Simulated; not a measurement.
**BaHCl: which structure is lowest**

Which of 2 starting structures gives the lowest energy for BaHCl? Each is relaxed alike.

Method: DFT PBE, scalar-relativistic, plane waves, PAW.

### Step 1. The starting structure

The structure is tetragonal, space group P4/nmm (No. 129). Conventional cell: a = 4.408 Å, b = 4.408 Å, c = 7.202 Å, α = 90.00°, β = 90.00°, γ = 90.00°. Ba (site symmetry 4mm) has 4 H at 2.69 Å and 5 Cl at 3.13 to 3.27 Å as nearest neighbours. Around H (site symmetry -4m2) lie 4 Ba at 2.69 Å. Cl (site symmetry 4mm) is surrounded by 5 Ba at 3.13 to 3.27 Å.

Coordinates:

```xyz
6
Lattice="4.4080 0.0000 0.0000 0.0000 4.4080 0.0000 0.0000 0.0000 7.2020" Properties=species:S:1:pos:R:3 pbc="T T T"
Ba    0.0000    2.2040    1.5484
Ba    2.2040    0.0000    5.6536
H     0.0000    0.0000    0.0000
H     2.2040    2.2040    0.0000
Cl    0.0000    2.2040    4.6813
Cl    2.2040    0.0000    2.5207
```

This is candidate A: structure reported for this formula (P4/nmm, No. 129).

### Step 2. Quick check of gap, pressure and forces (candidate A)

File input.yaml:

```yaml
crystal:
  lattice:
    - [4.408, 0.0, 0.0]
    - [0.0, 4.408, 0.0]
    - [0.0, 0.0, 7.202]
  atoms:
    - { symbol: Ba, position: [0.0, 0.5, 0.215] }
    - { symbol: Ba, position: [0.5, 0.0, 0.785] }
    - { symbol: H, position: [0.0, 0.0, 0.0] }
    - { symbol: H, position: [0.5, 0.5, 0.0] }
    - { symbol: Cl, position: [0.0, 0.5, 0.65] }
    - { symbol: Cl, position: [0.5, 0.0, 0.35] }
basis:
  ecutwfc: 420
kpoints:
  mp_grid: { grid: [4, 4, 4] }
hamiltonian:
  xc: pbe
scf:
  occupations: { method: gaussian, width: 0.1 }
  lower_state_search: "off"
output:
  forces: true
  stress: true
  eigenvalues: true
```

Command:

```sh
$ dft run input.yaml --threads 1 --pin off --max-ram 2560MiB --backend cpu --events-out ev --progress --plain --runs-dir out
```

Log, cut to the lines that bear on the results:

```text
[...]
SCF converged after 7 iterations
Free energy (F): -14099.410705 eV
[...]
E sigma→0 (E₀):  -14099.410705 eV
Fermi energy:    6.700322 eV
[...]
--- Forces (eV/Å), atoms counted from 1 ---
  atom   1  Ba     0.00000000     0.00000000    -0.37534432
  atom   2  Ba     0.00000000     0.00000000     0.37534432
  atom   3  H      0.00000000     0.00000000    -0.00000000
  atom   4  H      0.00000000     0.00000000    -0.00000000
  atom   5  Cl     0.00000000     0.00000000     0.09228908
  atom   6  Cl     0.00000000     0.00000000    -0.09228908
[...]
--- Stress (GPa, compression-positive) ---
        0.273307       0.000000       0.000000
        0.000000       0.273307       0.000000
        0.000000       0.000000       0.910246
  P = ⅓ Tr σ = 0.4856 GPa (4.856 kbar)
--- Band table (eV; the first three rows and the last of 18) ---
  k-point 0: bands = ["-20.7276", "-20.6820", "-9.2399", "-8.8945", "-6.0267", "-5.8964", "-5.8964", "-5.8007", "-5.7649", "-5.7649", "2.2696", "2.6384", "2.6384", "2.9910", "3.1954", "3.1954", "4.2058", "4.7761", "8.9275", "9.5067", "9.9415", "10.0582", "10.0582"]
[...]
```

Wall time 4 s (1 thread of Arm Neoverse V1, shared host); peak memory 0.37 GiB.

Read-out: pressure 0.5 GPa, largest force 0.38 eV/Å, gap on this mesh 3.28 eV. By this gap the next run takes a mesh of 6×6×4 and a smearing of 0.02 eV.

### Step 3. The relaxation (candidate A)

Edit input.yaml of step 2 so:

```diff
@@ -15,3 +15,3 @@
 kpoints:
-  mp_grid: { grid: [4, 4, 4] }
+  mp_grid: { grid: [6, 6, 4] }
 hamiltonian:
@@ -19,4 +19,3 @@
 scf:
-  occupations: { method: gaussian, width: 0.1 }
-  lower_state_search: "off"
+  occupations: { method: gaussian, width: 0.02 }
 output:
@@ -25 +24,6 @@
   eigenvalues: true
+relax:
+  adjacent_minimum: "off"
+  f_tol: 0.01
+  max_steps: 80
+  cell: { stress_tol: 0.05 }
```

Command:

```sh
$ dft run input.yaml --threads 1 --pin off --max-ram 2560MiB --backend cpu --events-out ev --progress --plain --runs-dir out
```

Log:

```text
Warning: RAYON_NUM_THREADS=1 ignored (pool sized by the plan → 1); use --threads N
Engine: dft, aarch64-unknown-linux-gnu
Pseudopotentials: kind: paw
Pseudopotential: Ba, paw, valence charge 10, recommended cutoff 420 eV (normal), Ba.paw
Pseudopotential: H, paw, valence charge 1, recommended cutoff 420 eV (normal), H.paw
Pseudopotential: Cl, paw, valence charge 7, recommended cutoff 420 eV (normal), Cl.paw
Functional definition: PBE
  parameter kappa = 0.804
  parameter beta = 0.06672455060314922
  exchange = pbe_x(kappa = kappa, mu = beta*pi^2/3)
  correlation = pbe_c(beta = beta)
Crystal: 6 atoms, lattice volume = 139.938 Å³
Basis set: ecut = 420 eV, 2713 PW (Γ), exchange–correlation on 60×60×100 points (8 copies of the dense FFT grid, shifted against one another)
Bands: 24, of which v1, the nominal top of the filled ones, is band 18 counted from 1 (17 counted from 0)
Symmetry: 16 space group operations
Space group: P4/nmm (ITA 129), of the structure as read, at distance tolerance 5.2e-5 Å
k-points: 30 of 144
Non-local potential: Ba, projectors of the file, l = 0: 3, l = 1: 2, l = 2: 2, l = 3: 2
Non-local potential: H, projectors of the file, l = 0: 2, l = 1: 1
Non-local potential: Cl, projectors of the file, l = 0: 2, l = 1: 2, l = 2: 2
PAW form: soft (Blöchl's): semilocal exchange-correlation on the pseudo side does not see the compensation charge
PAW one-centre angular grid: Ba, 194 points (default); XC on 64 Gauss nodes
PAW one-centre angular grid: H, 110 points (default); XC on 64 Gauss nodes
PAW one-centre angular grid: Cl, 110 points (default); XC on 64 Gauss nodes
Initial density: superposition of atomic densities (neutral atoms: chi_scale 0, normalization atom), corrected by the library's trained network
Initial wavefunctions: pseudopotential atomic-orbital guess
Functional: x = pbe(κ = 0.804, μ = 0.2195149727645171), c = pbe(β = 0.06672455060314922)
SCF iter   1: F=—  HF=-14099.409141 eV  |F-HF|=—  |Δ(HF+E_count)|=         —  Δρ=9.41e-4  dr2=1.07e-3  ethr=1.77e-3  ⟨swp⟩=10.1  Hψ=4499  notcnv=0  defer=1
preconditioner: auto → Resta (q_TF=auto, 2.176 Å⁻¹)  ε∞=3.1  [insulator: Δε(μ)=3.292 eV  Ē_g=12.233 eV  σ=0.020 eV  W_gap=1.00  n_scr=20 (ndim 8)  ℏωp=17.8 eV  f_vac=0.001  D(μ)=0.00/eV (n_scr^D=0)  ε∞_Penn≈3.1]
SCF iter   2: F=—  HF=-14099.410680 eV  |F-HF|=—  |Δ(HF+E_count)|=   1.54e-3  Δρ=5.96e-4  dr2=3.90e-4  ethr=2.97e-6  ⟨swp⟩=2.6  Hψ=1661  notcnv=0  defer=47
SCF iter   3: F=—  HF=-14099.410804 eV  |F-HF|=—  |Δ(HF+E_count)|=   1.24e-4  Δρ=3.66e-4  dr2=1.15e-4  ethr=1.08e-6  ⟨swp⟩=2.0  Hψ=1084  notcnv=0  defer=47
SCF iter   4: F=—  HF=-14099.410983 eV  |F-HF|=—  |Δ(HF+E_count)|=   1.79e-4  Δρ=6.64e-5  dr2=8.27e-6  ethr=3.18e-7  ⟨swp⟩=2.0  Hψ=1147  notcnv=0  defer=47
SCF iter   5: F=—  HF=-14099.411021 eV  |F-HF|=—  |Δ(HF+E_count)|=   3.80e-5  Δρ=3.06e-5  dr2=2.14e-6  ethr=2.30e-8  ⟨swp⟩=2.3  Hψ=1134  notcnv=0  defer=47
SCF iter   6: F=—  HF=-14099.411021 eV  |F-HF|=—  |Δ(HF+E_count)|=   5.72e-7  Δρ=7.60e-6  dr2=1.63e-7  ethr=5.94e-9  ⟨swp⟩=2.5  Hψ=1178  notcnv=0  defer=47
SCF iter   7: F=-14099.411021 eV  HF=-14099.411021 eV  |F-HF|=1.24e-8  |Δ(HF+E_count)|=   4.06e-8  Δρ=2.53e-6  dr2=1.63e-8  ethr=2.78e-10  ⟨swp⟩=9.0  Hψ=3320  notcnv=0
SCF 1 converged in 7 iterations: F = -14099.411021 eV  dr2 = 1.63e-8
relax step   1: F+E_penalty+E_count = -14099.41102087 eV  Δ(F+E_penalty+E_count) = +0.000e0 eV  max|allowed force component| = 3.753e-1 eV/Å  Δτ_max = 0.0000 Å  P = +0.483 GPa  Ω = 139.938 Å³  (7 SCF iters, dr2 threshold 1.00e-7 eV, accepted)
Crystal: 6 atoms, lattice volume = 140.283 Å³
Basis set: ecut = 420 eV, 2729 PW (Γ), exchange–correlation on 60×60×100 points (8 copies of the dense FFT grid, shifted against one another)
Initial density: handed on by an earlier stage of this run
Initial wavefunctions: those handed on with the density
iter 1 solved again at ethr=5.89e-4 eV; its pass at ethr=3.10e-3 eV (dr2=2.12e-1 eV) is discarded
SCF iter   1: F=—  HF=-14099.424210 eV  |F-HF|=—  |Δ(HF+E_count)|=         —  Δρ=7.66e-3  dr2=2.28e-1  ethr=5.89e-4  ⟨swp⟩=1.0  Hψ=4706  notcnv=0
preconditioner: auto → Resta (q_TF=auto, 2.175 Å⁻¹)  ε∞=3.2  [insulator: Δε(μ)=3.885 eV  Ē_g=12.035 eV  σ=0.020 eV  W_gap=1.00  n_scr=20 (ndim 8)  ℏωp=17.7 eV  f_vac=0.012  D(μ)=0.00/eV (n_scr^D=0)  ε∞_Penn≈3.2]
SCF iter   2: F=—  HF=-14099.373369 eV  |F-HF|=—  |Δ(HF+E_count)|=   5.08e-2  Δρ=3.27e-3  dr2=3.12e-2  ethr=5.89e-4  ⟨swp⟩=3.9  Hψ=1456  notcnv=0
SCF iter   3: F=—  HF=-14099.367879 eV  |F-HF|=—  |Δ(HF+E_count)|=   5.49e-3  Δρ=8.46e-4  dr2=9.12e-4  ethr=8.68e-5  ⟨swp⟩=3.7  Hψ=1557  notcnv=0  defer=52
SCF iter   4: F=—  HF=-14099.368191 eV  |F-HF|=—  |Δ(HF+E_count)|=   3.12e-4  Δρ=1.42e-4  dr2=3.08e-5  ethr=2.53e-6  ⟨swp⟩=2.1  Hψ=1049  notcnv=0  defer=52
SCF iter   5: F=—  HF=-14099.368206 eV  |F-HF|=—  |Δ(HF+E_count)|=   1.50e-5  Δρ=3.92e-5  dr2=2.67e-6  ethr=8.55e-8  ⟨swp⟩=2.3  Hψ=1181  notcnv=0  defer=52
SCF iter   6: F=-14099.368211 eV  HF=-14099.368211 eV  |F-HF|=2.25e-7  |Δ(HF+E_count)|=   4.31e-6  Δρ=9.11e-6  dr2=1.88e-7  ethr=1.67e-9  ⟨swp⟩=11.4  Hψ=4103  notcnv=0
the search or the solves at the SCF's close seem to have found levels that the self-consistency loop had missed (the run counts 1). By its estimate they hold under 1e-12 electrons; where the run keeps them, the occupations were computed again with them
SCF 2 converged in 6 iterations: F = -14099.368211 eV  dr2 = 1.88e-7
relax step   2: F+E_penalty+E_count = -14099.36821076 eV  Δ(F+E_penalty+E_count) = +4.281e-2 eV  max|allowed force component| = 6.253e-1 eV/Å  Δτ_max = 0.1638 Å  P = +0.551 GPa  Ω = 140.283 Å³  energy of the carried Pulay correction = -5.508e-5 eV  (6 SCF iters, dr2 threshold 6.00e-7 eV, rejected (line search))
Crystal: 6 atoms, lattice volume = 141.418 Å³
Basis set: ecut = 420 eV, 2793 PW (Γ), exchange–correlation on 60×60×100 points (8 copies of the dense FFT grid, shifted against one another)
iter 1 solved again at ethr=3.69e-4 eV; its pass at ethr=3.10e-3 eV (dr2=1.33e-1 eV) is discarded
SCF iter   1: F=—  HF=-14099.473959 eV  |F-HF|=—  |Δ(HF+E_count)|=         —  Δρ=5.62e-3  dr2=1.34e-1  ethr=3.69e-4  ⟨swp⟩=1.0  Hψ=4510  notcnv=0
preconditioner: auto → Resta (q_TF=auto, 2.172 Å⁻¹)  ε∞=3.1  [insulator: Δε(μ)=3.301 eV  Ē_g=12.199 eV  σ=0.020 eV  W_gap=1.00  n_scr=20 (ndim 8)  ℏωp=17.7 eV  f_vac=0.001  D(μ)=0.00/eV (n_scr^D=0)  ε∞_Penn≈3.1]
SCF iter   2: F=—  HF=-14099.441693 eV  |F-HF|=—  |Δ(HF+E_count)|=   3.23e-2  Δρ=2.09e-3  dr2=1.55e-2  ethr=3.69e-4  ⟨swp⟩=3.9  Hψ=1424  notcnv=0
SCF iter   3: F=—  HF=-14099.438201 eV  |F-HF|=—  |Δ(HF+E_count)|=   3.49e-3  Δρ=5.66e-4  dr2=4.13e-4  ethr=4.31e-5  ⟨swp⟩=3.6  Hψ=1552  notcnv=0  defer=52
SCF iter   4: F=—  HF=-14099.438217 eV  |F-HF|=—  |Δ(HF+E_count)|=   1.65e-5  Δρ=7.59e-5  dr2=9.12e-6  ethr=1.15e-6  ⟨swp⟩=2.0  Hψ=959  notcnv=0  defer=52
SCF iter   5: F=—  HF=-14099.438272 eV  |F-HF|=—  |Δ(HF+E_count)|=   5.45e-5  Δρ=1.83e-5  dr2=4.69e-7  ethr=2.53e-8  ⟨swp⟩=2.0  Hψ=1100  notcnv=0  defer=52
SCF iter   6: F=—  HF=-14099.438268 eV  |F-HF|=—  |Δ(HF+E_count)|=   3.40e-6  Δρ=2.75e-6  dr2=1.76e-8  ethr=1.30e-9  ⟨swp⟩=2.1  Hψ=1152  notcnv=0  defer=52
SCF iter   7: F=—  HF=-14099.438268 eV  |F-HF|=—  |Δ(HF+E_count)|=   3.21e-8  Δρ=8.11e-7  dr2=1.22e-9  ethr=4.88e-11  ⟨swp⟩=2.2  Hψ=1161  notcnv=0  defer=52
SCF iter   8: F=—  HF=-14099.438268 eV  |F-HF|=—  |Δ(HF+E_count)|=   1.95e-9  Δρ=3.26e-7  dr2=1.96e-10  ethr=3.39e-12  ⟨swp⟩=2.0  Hψ=1147  notcnv=0  defer=52
SCF iter   9: F=-14099.438268 eV  HF=-14099.438268 eV  |F-HF|=0.00e0  |Δ(HF+E_count)|=  5.09e-11  Δρ=5.57e-8  dr2=3.12e-12  ethr=1.00e-12  ⟨swp⟩=10.8  Hψ=3569  notcnv=0
SCF 3 converged in 9 iterations: F = -14099.438268 eV  dr2 = 3.12e-12
relax step   3: F+E_penalty+E_count = -14099.43826820 eV  Δ(F+E_penalty+E_count) = -2.725e-2 eV  max|allowed force component| = 2.589e-2 eV/Å  Δτ_max = 0.0658 Å  P = +0.086 GPa  Ω = 141.418 Å³  energy of the carried Pulay correction = -2.355e-4 eV  (9 SCF iters, accepted)
Crystal: 6 atoms, lattice volume = 141.697 Å³
iter 1 solved again at ethr=1.83e-6 eV; its pass at ethr=3.10e-3 eV (dr2=6.59e-4 eV) is discarded
SCF iter   1: F=—  HF=-14099.438975 eV  |F-HF|=—  |Δ(HF+E_count)|=         —  Δρ=3.98e-4  dr2=7.10e-4  ethr=1.83e-6  ⟨swp⟩=2.4  Hψ=4339  notcnv=0
preconditioner: auto → Resta (q_TF=auto, 2.171 Å⁻¹)  ε∞=3.1  [insulator: Δε(μ)=3.449 eV  Ē_g=12.173 eV  σ=0.020 eV  W_gap=1.00  n_scr=20 (ndim 8)  ℏωp=17.6 eV  f_vac=0.004  D(μ)=0.00/eV (n_scr^D=0)  ε∞_Penn≈3.1]
SCF iter   2: F=—  HF=-14099.438794 eV  |F-HF|=—  |Δ(HF+E_count)|=   1.82e-4  Δρ=1.32e-4  dr2=7.41e-5  ethr=1.83e-6  ⟨swp⟩=2.3  Hψ=1027  notcnv=0
SCF iter   3: F=—  HF=-14099.438820 eV  |F-HF|=—  |Δ(HF+E_count)|=   2.64e-5  Δρ=4.20e-5  dr2=4.03e-6  ethr=2.06e-7  ⟨swp⟩=2.3  Hψ=1047  notcnv=0
SCF iter   4: F=—  HF=-14099.438820 eV  |F-HF|=—  |Δ(HF+E_count)|=   6.44e-7  Δρ=9.86e-6  dr2=1.59e-7  ethr=1.12e-8  ⟨swp⟩=2.2  Hψ=1203  notcnv=0
SCF iter   5: F=-14099.438820 eV  HF=-14099.438820 eV  |F-HF|=4.29e-9  |Δ(HF+E_count)|=   4.61e-8  Δρ=1.66e-6  dr2=3.38e-9  ethr=3.69e-10  ⟨swp⟩=6.4  Hψ=3318  notcnv=0
SCF 4 converged in 5 iterations: F = -14099.438820 eV  dr2 = 3.38e-9
relax step   4: F+E_penalty+E_count = -14099.43881972 eV  Δ(F+E_penalty+E_count) = -5.515e-4 eV  max|allowed force component| = 6.199e-3 eV/Å  Δτ_max = 0.0048 Å  P = +0.019 GPa  Ω = 141.697 Å³  energy of the carried Pulay correction = -2.796e-4 eV  (5 SCF iters, dr2 threshold 1.33e-7 eV, accepted)
Crystal: 6 atoms, lattice volume = 141.733 Å³
Basis set: ecut = 420 eV, 2785 PW (Γ), exchange–correlation on 60×60×100 points (8 copies of the dense FFT grid, shifted against one another)
iter 1 solved again at ethr=4.60e-7 eV; its pass at ethr=3.10e-3 eV (dr2=1.66e-4 eV) is discarded
SCF iter   1: F=—  HF=-14099.439081 eV  |F-HF|=—  |Δ(HF+E_count)|=         —  Δρ=2.53e-4  dr2=1.35e-4  ethr=4.60e-7  ⟨swp⟩=3.4  Hψ=4854  notcnv=0
preconditioner: auto → Resta (q_TF=auto, 2.171 Å⁻¹)  ε∞=3.1  [insulator: Δε(μ)=3.454 eV  Ē_g=12.172 eV  σ=0.020 eV  W_gap=1.00  n_scr=20 (ndim 8)  ℏωp=17.6 eV  f_vac=0.004  D(μ)=0.00/eV (n_scr^D=0)  ε∞_Penn≈3.1]
SCF iter   2: F=—  HF=-14099.439054 eV  |F-HF|=—  |Δ(HF+E_count)|=   2.73e-5  Δρ=1.26e-4  dr2=3.24e-5  ethr=3.76e-7  ⟨swp⟩=2.3  Hψ=1021  notcnv=0
SCF iter   3: F=—  HF=-14099.439100 eV  |F-HF|=—  |Δ(HF+E_count)|=   4.64e-5  Δρ=2.88e-5  dr2=1.16e-6  ethr=9.00e-8  ⟨swp⟩=2.4  Hψ=1152  notcnv=0
SCF iter   4: F=—  HF=-14099.439101 eV  |F-HF|=—  |Δ(HF+E_count)|=   6.93e-7  Δρ=5.02e-6  dr2=4.97e-8  ethr=3.23e-9  ⟨swp⟩=2.3  Hψ=1086  notcnv=0
SCF iter   5: F=-14099.439101 eV  HF=-14099.439101 eV  |F-HF|=4.90e-9  |Δ(HF+E_count)|=   3.42e-8  Δρ=1.29e-6  dr2=2.23e-9  ethr=1.05e-10  ⟨swp⟩=5.5  Hψ=3050  notcnv=0
SCF 5 converged in 5 iterations: F = -14099.439101 eV  dr2 = 2.23e-9
relax step   5: F+E_penalty+E_count = -14099.43910093 eV  Δ(F+E_penalty+E_count) = -2.812e-4 eV  max|allowed force component| = 6.621e-4 eV/Å  Δτ_max = 0.0012 Å  P = +0.027 GPa  Ω = 141.733 Å³  energy of the carried Pulay correction = -2.853e-4 eV  (5 SCF iters, dr2 threshold 3.79e-8 eV, accepted)
Initial wavefunctions: pseudopotential atomic-orbital guess (no wavefunctions were taken with the density)
iter 1 solved again at ethr=1.51e-6 eV; its pass at ethr=3.10e-3 eV (dr2=5.44e-4 eV) is discarded
SCF iter   1: F=—  HF=-14099.439237 eV  |F-HF|=—  |Δ(HF+E_count)|=         —  Δρ=6.06e-5  dr2=1.59e-7  ethr=1.51e-6  ⟨swp⟩=2.9  Hψ=6093  notcnv=0
eigensolver tolerance schedule: the retry pair's looser diagonalisation over-reported the residual by 3416.06 of it (diagonalisation noise at an unbounded share of the residual, at the tolerance the schedule requests for it); recorded, not acted on — ethr = c·dr2/N_el stays at c = 1.0e-1
preconditioner: auto → Resta (q_TF=auto, 2.171 Å⁻¹)  ε∞=3.1  [insulator: Δε(μ)=3.459 eV  Ē_g=12.171 eV  σ=0.020 eV  W_gap=1.00  n_scr=20 (ndim 8)  ℏωp=17.6 eV  f_vac=0.004  D(μ)=0.00/eV (n_scr^D=0)  ε∞_Penn≈3.1]
SCF iter   2: F=—  HF=-14099.439384 eV  |F-HF|=—  |Δ(HF+E_count)|=   1.47e-4  Δρ=3.06e-5  dr2=4.11e-8  ethr=4.42e-10  ⟨swp⟩=3.2  Hψ=1597  notcnv=0
SCF iter   3: F=—  HF=-14099.439417 eV  |F-HF|=—  |Δ(HF+E_count)|=   3.30e-5  Δρ=3.57e-6  dr2=4.22e-9  ethr=1.14e-10  ⟨swp⟩=2.0  Hψ=1198  notcnv=0
SCF iter   4: F=—  HF=-14099.439418 eV  |F-HF|=—  |Δ(HF+E_count)|=   3.66e-7  Δρ=5.54e-7  dr2=4.30e-10  ethr=1.17e-11  ⟨swp⟩=2.0  Hψ=960  notcnv=0
SCF iter   5: F=-14099.439418 eV  HF=-14099.439418 eV  |F-HF|=6.00e-11  |Δ(HF+E_count)|=  9.77e-10  Δρ=9.75e-8  dr2=2.04e-11  ethr=1.00e-12  ⟨swp⟩=5.5  Hψ=2959  notcnv=0
SCF 6 converged in 5 iterations: F = -14099.439418 eV  dr2 = 2.04e-11
relax step   6: F+E_penalty+E_count = -14099.43941762 eV  Δ(F+E_penalty+E_count) = -3.167e-4 eV  max|allowed force component| = 6.426e-4 eV/Å  Δτ_max = 0.0000 Å  P = +0.029 GPa  Ω = 141.733 Å³  stress off target by 3.08e-2 GPa  SCF on the basis re-selected at this cell (its energy is not comparable with the rows above)  (5 SCF iters)
basis re-selected at this cell: Δ(F+E_penalty+E_count) = -3.167e-4 eV, ΔP = +0.002 GPa vs the last step (what re-selecting the basis moved, of the pressure what is left beyond the Pulay correction that the steps carried, after the strain that the cell walked since its last selection, with what the two solves' SCF thresholds leave and, on support functions, any second-order correction that the steps lacked; it is no measure of the basis error at this ecutwfc). This SCF's stress stands 3.08e-2 GPa from its target on what of the cell is left free (relax.cell.stress_tol is 5.00e-2 GPa) and its largest allowed force component is 6.43e-4 eV/Å (relax.f_tol is 1.00e-2 eV/Å): within both
SCF converged after 5 iterations
Free energy (F): -14099.439418 eV
Harris-Foulkes:  -14099.439418 eV  (|F-HF|=6.00e-11)
Internal energy: -14099.439418 eV  (E = F + TS)
E sigma→0 (E₀):  -14099.439418 eV
Fermi energy:    6.598222 eV
--- Per-component energies (eV) ---
  E_band       = -143.527566
  E_kinetic    = 686.903223
  E_local      = -1025.976919  (includes V_loc(G=0)·N_el)
  E_nonlocal   = 173.166679
  E_hartree    = 315.034652
  E_xc         = -570.600239
  E_vxc        = -541.308174  (∫ρ·V_xc dr)
  E_paw        = -11771.052136  (= ΣΔE_a)
  E_vpaw       = -66.379616  (= ΣTr[D̂ρ^β])
  E_aug_tail   = -0.002129  (compensation charges beyond the density's cutoff)
  E_ewald      = -1906.912549
  E_smearing   = -0.000000  (= −TS)
  E_closure    = -0.000000  (closes the sum)
  Σ components = -14099.439418   (vs F -14099.439418, Δ=0.00e0)
--- Forces (eV/Å), atoms counted from 1 ---
  atom   1  Ba     0.00000000     0.00000000    -0.00037966
  atom   2  Ba    -0.00000000     0.00000000     0.00037966
  atom   3  H     -0.00000000     0.00000000     0.00000000
  atom   4  H      0.00000000     0.00000000    -0.00000000
  atom   5  Cl    -0.00000000     0.00000000    -0.00064264
  atom   6  Cl     0.00000000     0.00000000     0.00064264
  max |Σ_I F_I| component: 0.00e0 eV/Å
--- Stress (GPa, compression-positive) ---
        0.030818       0.000000       0.000000
        0.000000       0.030818      -0.000000
        0.000000      -0.000000       0.024553
  P = ⅓ Tr σ = 0.0287 GPa (0.287 kbar)
--- Band table (eV; the first three rows and the last of 30) ---
  k-point 0: bands = ["-20.8968", "-20.8471", "-9.2140", "-8.9190", "-6.2336", "-6.0585", "-6.0585", "-5.9495", "-5.9176", "-5.9176", "2.1904", "2.6457", "2.6457", "2.9358", "3.1394", "3.1394", "4.0541", "4.4594", "8.8148", "9.3086", "9.8716", "9.8716", "10.0064", "10.6361"]
  k-point 1: bands = ["-20.8940", "-20.8499", "-9.2281", "-8.9160", "-6.2701", "-6.0486", "-6.0486", "-5.9279", "-5.9279", "-5.8689", "2.1266", "2.5249", "2.6346", "2.6346", "3.1509", "3.1509", "4.4706", "4.5246", "8.5244", "9.3044", "9.9734", "9.9734", "10.5285", "10.7329"]
  k-point 2: bands = ["-20.8908", "-20.8530", "-9.2413", "-8.9138", "-6.2927", "-6.0366", "-6.0366", "-5.9404", "-5.9404", "-5.8018", "2.0949", "2.2159", "2.6240", "2.6240", "3.1618", "3.1618", "4.4820", "4.8686", "8.3278", "9.2163", "10.0961", "10.0961", "11.0278", "11.0376"]
  k-point 29: bands = ["-20.8339", "-20.8339", "-9.0192", "-9.0192", "-6.4117", "-6.4117", "-6.1940", "-6.1940", "-5.9998", "-5.9998", "2.1890", "2.1890", "2.4877", "2.4877", "3.0505", "3.0505", "4.5630", "4.5630", "10.1050", "10.1050", "11.0632", "11.0632", "12.1307", "12.1307"]
--- Relaxed structure (5 steps of the walk, 4 accepted, 1 SCFs on fresh bases) ---
  F+E_penalty+E_count = -14099.43941762 eV   max|allowed force component| = 6.426e-4 eV/Å   (the final SCF, on the basis selected at the relaxed cell)
  cell:  # Å, volume = 141.7329 Å³
    - [4.416461298356008, 7.920483527471366e-35, 0.0]
    - [7.920483527471366e-35, 4.416461298356008, 0.0]
    - [0.0, 0.0, 7.266443673297103]
  atoms:
    - { symbol: Ba, position: [2.8445114357466157e-37, 0.5, 0.20657287818442763] }
    - { symbol: Ba, position: [0.5, -1.4222557178732544e-38, 0.7934271218155725] }
    - { symbol: H, position: [2.4178347203846206e-37, -1.422255717873306e-38, -5.348319756698795e-35] }
    - { symbol: H, position: [0.5, 0.5, 2.139327902679518e-34] }
    - { symbol: Cl, position: [-7.39572973294119e-37, 0.5, 0.6548029259969254] }
    - { symbol: Cl, position: [0.5, 7.111278589366539e-38, 0.34519707400307464] }
```

It took 41 s on 1 thread of Arm Neoverse V1, shared host; peak memory 0.41 GiB.

Step by step:

| step | E - E(step 1) (eV/cell) | largest force component (eV/Å) | pressure (GPa) | volume (Å³) |
| --- | --- | --- | --- | --- |
| 1 | 0.0000 | 0.3753 | 0.48 | 139.94 |
| 2 | 0.0428 | 0.6253 | 0.55 | 140.28 |
| 3 | -0.0272 | 0.0259 | 0.09 | 141.42 |
| 4 | -0.0278 | 0.0062 | 0.02 | 141.70 |
| 5 | -0.0281 | 0.0007 | 0.03 | 141.73 |
| 6 | -0.0284 | 0.0006 | 0.03 | 141.73 |

Step 1 is the start. Step 6 repeats the geometry before it on a plane-wave basis chosen anew for that cell, so its energy need not be comparable with the rows above. Step 2 was tried and not accepted.

|  | before | after | change |
| --- | --- | --- | --- |
| a (Å) | 4.408 | 4.416 | +0.2 % |
| b (Å) | 4.408 | 4.416 | +0.2 % |
| c (Å) | 7.202 | 7.266 | +0.9 % |
| volume (Å³/atom) | 23.32 | 23.62 | +1.3 % |
| shortest distance (Å) | 2.694 | 2.670 | -0.9 % |
| space group (0.01 Å) | P4/nmm | P4/nmm | same |

Forces and stress were held to the start's 16 operations: a distortion of lower symmetry was not tested.

### Step 4. Candidate B: TiNCl type (Pmmn, No. 59)

Symmetry: Pmmn, No. 59, orthorhombic system. The conventional cell has a = 3.685 Å, b = 4.453 Å, c = 8.825 Å, α = 90.00°, β = 90.00°, γ = 90.00°. Ba (site symmetry mm2) has 4 H at 2.27 Å and 2 Cl at 2.74 Å as nearest neighbours. H (site symmetry mm2) has 4 Ba at 2.27 Å as nearest neighbours. Around Cl (site symmetry mm2) lie 2 Ba at 2.74 Å.

```
CELL_PARAMETERS angstrom
3.68484 0.00000 0.00000
0.00000 4.45280 0.00000
0.00000 0.00000 8.82529
ATOMIC_POSITIONS crystal
Ba 0.00000 0.50000 0.10000
Ba 0.50000 0.00000 0.90000
H 0.50000 0.50000 0.95000
H 0.00000 0.00000 0.05000
Cl 0.50000 0.50000 0.33000
Cl 0.00000 0.00000 0.67000
```

(Part 1 of 3 ends here.)
